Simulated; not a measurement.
# GaB5Sb6: a closer look at a trial structure, part 2 of 2

The task, for GaB5Sb6: compute bands, density of states and charges.

DFT PBE, scalar-relativistic, plane waves, PAW. Earlier steps stand in the parts before.

**3. Changing settings: starting moments, ecutwfc 51.4 Ry, spin_polarized true**

The input, input.yaml:

```yaml
crystal:
  lattice:
    - [6.6152995604, 0.0, 0.0]
    - [-3.3076497802, 5.7290174729, 0.0]
    - [0.0, 0.0, 6.3001311034]
  atoms:
    - { symbol: Ga, position: [0.0, 0.0, 0.5025667413], spin: 0.2 }
    - { symbol: B, position: [0.3333333333, 0.6666666667, 0.4992002078], spin: 0.2 }
    - { symbol: B, position: [0.6666666667, 0.3333333333, 0.4992002078], spin: 0.2 }
    - { symbol: B, position: [0.0, 0.6567201639, 0.0001181943], spin: 0.2 }
    - { symbol: B, position: [0.6567201639, 0.0, 0.0001181943], spin: 0.2 }
    - { symbol: B, position: [0.3432798361, 0.3432798361, 0.0001181943], spin: 0.2 }
    - { symbol: Sb, position: [0.3333333333, 0.6666666667, 0.8674477314], spin: 0.2 }
    - { symbol: Sb, position: [0.0, 0.0, 0.9139797703], spin: 0.2 }
    - { symbol: Sb, position: [0.6666666667, 0.3333333333, 0.8674477314], spin: 0.2 }
    - { symbol: Sb, position: [0.0, 0.6314924203, 0.366400969], spin: 0.2 }
    - { symbol: Sb, position: [0.6314924203, 0.0, 0.366400969], spin: 0.2 }
    - { symbol: Sb, position: [0.3685075797, 0.3685075797, 0.366400969], spin: 0.2 }
basis:
  ecutwfc: "51.4 Ry"
kpoints:
  mp_grid: { grid: [6, 6, 6] }
hamiltonian:
  xc: pbe
scf:
  occupations: { method: gaussian, width: 0.02 }
output:
  forces: true
  eigenvalues: true
  stress: true
magnetization:
  spin_polarized: true
```

Run with:

```bash
$ dft run input.yaml --threads 1 --pin off --max-ram 2560MiB --backend cpu --events-out ev --progress --plain --runs-dir out
```

The log of the run (excerpt; [...] marks lines left out):

```text
Warning: RAYON_NUM_THREADS=1 ignored (pool sized by the plan → 1); use --threads N
[...]
Pseudopotentials: kind: paw
Pseudopotential: Ga, paw, valence charge 13, recommended cutoff 420 eV (normal), Ga.paw
Pseudopotential: B, paw, valence charge 3, recommended cutoff 420 eV (normal), B.paw
Pseudopotential: Sb, paw, valence charge 15, recommended cutoff 420 eV (normal), Sb.paw
Functional definition: PBE
[...]
Crystal: 12 atoms, lattice volume = 238.770 Å³
Basis set: ecut = 699.3326265218916 eV, 10077 PW (Γ), exchange–correlation on 120×120×120 points (8 copies of the dense FFT grid, shifted against one another)
Bands: 73, of which v1, the nominal top of the filled ones, is band 59 counted from 1 (58 counted from 0)
Symmetry: 6 space group operations
Space group: P31m (ITA 157), of the structure as read, at distance tolerance 6.2e-5 Å
Magnetic group: BNS 157.53 (UNI 1283), of the structure as read, at distance tolerance 6.2e-5 Å
k-points: 34 of 216 (time reversal used)
[...]
Starting moments: Σ|m| = 2.4 μB on 12 of 12 sites
[...]
WARN: the starting moments were not kept: the SCF closed with an absolute magnetisation of 2.6e-5 μB, where they sum to 2.4 μB in size (12 sites). That is at most 0.1 of that sum. Measured as dr2_m measures the in/out step, that magnetisation stands 1.7e-11 eV from none, at or under the [...]
SCF converged after 14 iterations
Magnetization: 0.0000 μB (59.0000 up, 59.0000 down)
Absolute magnetization: 0.0000 μB (∫|ρ↑−ρ↓|, with the PAW one-centre terms)
Spin contamination: 0.0000 ħ² per cell (⟨S²⟩ above its minimum at these occupations)
[...]
Free energy (F): -43465.374877 eV
[...]
E sigma→0 (E₀):  -43465.374877 eV
Fermi energy:    10.298499 eV
[...]
--- Forces (eV/Å), atoms counted from 1 ---
  atom   1  Ga     0.00000000     0.00000000     0.00271799
  atom   2  B     -0.00000000    -0.00000000    -0.00333697
  atom   3  B     -0.00000000     0.00000000    -0.00333697
  atom   4  B     -0.00035438     0.00061381     0.00038672
  atom   5  B      0.00070877    -0.00000000     0.00038672
  atom   6  B     -0.00035438    -0.00061381     0.00038672
  atom   7  Sb    -0.00000000    -0.00000000     0.00486140
  atom   8  Sb    -0.00000000     0.00000000    -0.00354348
[...]
--- Stress (GPa, compression-positive) ---
       -0.014830      -0.000000       0.000000
       -0.000000      -0.014830      -0.000000
        0.000000       0.000000       0.014426
  P = ⅓ Tr σ = -0.0051 GPa (-0.051 kbar)
--- Band table (eV; the first three rows and the last of 68) ---
[...]
```

Run time: 2.8 min. Hardware: 1 thread of Intel Xeon 6975P-C (Granite Rapids), shared host; peak memory 1.8 GiB.

```
    run     ending  energy change  pressure (GPa)  gap (eV)  force (eV/Å)  cycles     time
 step 2  converged              0             0.0      0.53          0.00       8  3.1 min
variant  converged  -1.6 meV/atom             0.0      0.53          0.00      14  2.8 min
```

Changing the spin polarisation and cutoff moves the energy by -1.6 meV/atom.

**4. Results**

What follows sums up all 2 parts.

| quantity | value |
| --- | --- |
| gap | 0.52 eV, indirect on the path |

**Reading.** The gap is 0.52 eV, with the valence top at Γ and the conduction bottom between H and K on the path. Of the projected weight, the top eV of the valence band is B 2p (45 %) and Sb 5p (42 %), and the lowest eV of the conduction band Sb 5p (27 %) and B 2p (24 %). Spin-orbit coupling is left out, which matters for the bands of Sb.
